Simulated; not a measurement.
# WC (singlet): trial inputs and their diagnosis

2 inputs are run for WC (singlet) as typed; the log has to tell whether the result can be used and what must change.

The runs use an electronic-structure code, Gaussian basis; the settings change from run to run.

17 further runs of the same task are left out: 9 for a known fault of the program, 2 that didn't finish, 6 set aside as unsound or not needed.

## Step 1: What is computed

The geometry is a PBE0/def2-TZVP stationary point (not a proven minimum) of the parent state, kept for this charge and spin. No spin-orbit coupling is included. Elements past krypton take def2 core potentials.

2 atoms, charge 0, spin multiplicity 1.

Atoms are counted from 1 here; the program's logs count them from 0.

Bond lengths: W1–C2 1.699 Å.

## Step 2: Try 1

The input, in.yaml:

```yaml
crystal:
  periodic: [false, false, false]
  atoms:
    - {symbol: W, position_ang: [0.000000, 0.000000, 0.000000]}
    - {symbol: C, position_ang: [0.000000, 0.000000, 1.698800]}
basis:
  gaussian: {orbitals: def2-mTZVP}
magnetization: {spin_polarized: false, initial_magnetization: 1}
correlation: {method: ccsd, electrons: all}
```

Started as:

```bash
> dft run in.yaml --threads 1 --pin off --events-out ev --progress --plain --max-ram 2393MiB
```

The program printed:

```text
Error: a molecule whose nuclei and cores have a total charge of 20 cannot have a net charge of 0 together with 1 unpaired electrons
```

Run time: 0.03 s. Hardware: 1 thread of Arm Neoverse V1, shared host.

**Diagnosis.** The run was refused. The number of unpaired electrons doesn't fit the electron count. Fix: make charge and initial_magnetization agree.

## Step 3: Try 2

The input, in.yaml:

```yaml
crystal:
  periodic: [false, false, false]
  atoms:
    - {symbol: W, position_ang: [0.000000, 0.000000, 0.000000]}
    - {symbol: C, position_ang: [0.000000, 0.000000, 1.698800]}
basis:
  gaussian: {orbitals: def2-SVP}
correlation: {active_space: {ras: {orbitals: [5, 0, 36], electrons: 11, max_holes: 2, max_particles: 2}, fixed_orbitals: true}}
output: {forces: true}
```

Launched as before.

The program printed:

```text
Functional definition: HF
  name "HF"
  cite "Fock, Z. Phys. 61, 126 (1930) doi:10.1007/BF01340294"
  parent pbe
  exchange = exact_x
  correlation = 0
463 factors; integrals over basis functions are off by at most 1.0e-3 eV
mean field evaluation 1: about -2819.4703 eV, gradient 6.0e1 eV
mean field evaluation 2: about -2819.4815 eV, gradient 6.0e1 eV
mean field evaluation 4: about -2828.3234 eV, gradient 4.0e0 eV
mean field evaluation 8: about -2828.4227 eV, gradient 1.8e-1 eV
mean field evaluation 16: about -2815.0698 eV, gradient 1.6e0 eV
mean field evaluation 32: about -2827.7067 eV, gradient 1.4e-3 eV
mean field evaluation 64: about -2824.9428 eV, gradient 1.1e0 eV
mean field evaluation 96: about -2824.9135 eV, gradient 1.8e0 eV
mean field evaluation 128: about -2827.7065 eV, gradient 2.0e-1 eV
mean field -2828.42234480 eV, -103.9426039979 hartree, gradient 3.2e-6 eV, S^2 0.000000; 10 other end points of the search recorded, 0 dependent functions left out
reference -2828.42234480 eV, -103.9426039979 hartree; 10, 10 occupied and 36, 36 virtual orbitals, 463 factors
Error: 11 electrons in 41 orbitals form no window around the highest filled level of the reference
```

Wall time 0.93 s (1 thread of Arm Neoverse V1, shared host).

Diagnosis: The run stopped with an error. The electron count of the restricted space is wrong. Fix: count the correlated electrons again.

## Step 4: How the runs ended

```csv
try,level,ended,cause,time
1,CCSD on ROHF/def2-mTZVP,refused,the number of unpaired electrons doesn't fit the electron count,0.03 s
2,CISD/def2-SVP,stopped by an error,the electron count of the restricted space is wrong,0.93 s
```

1 refused, 1 stopped by an error.
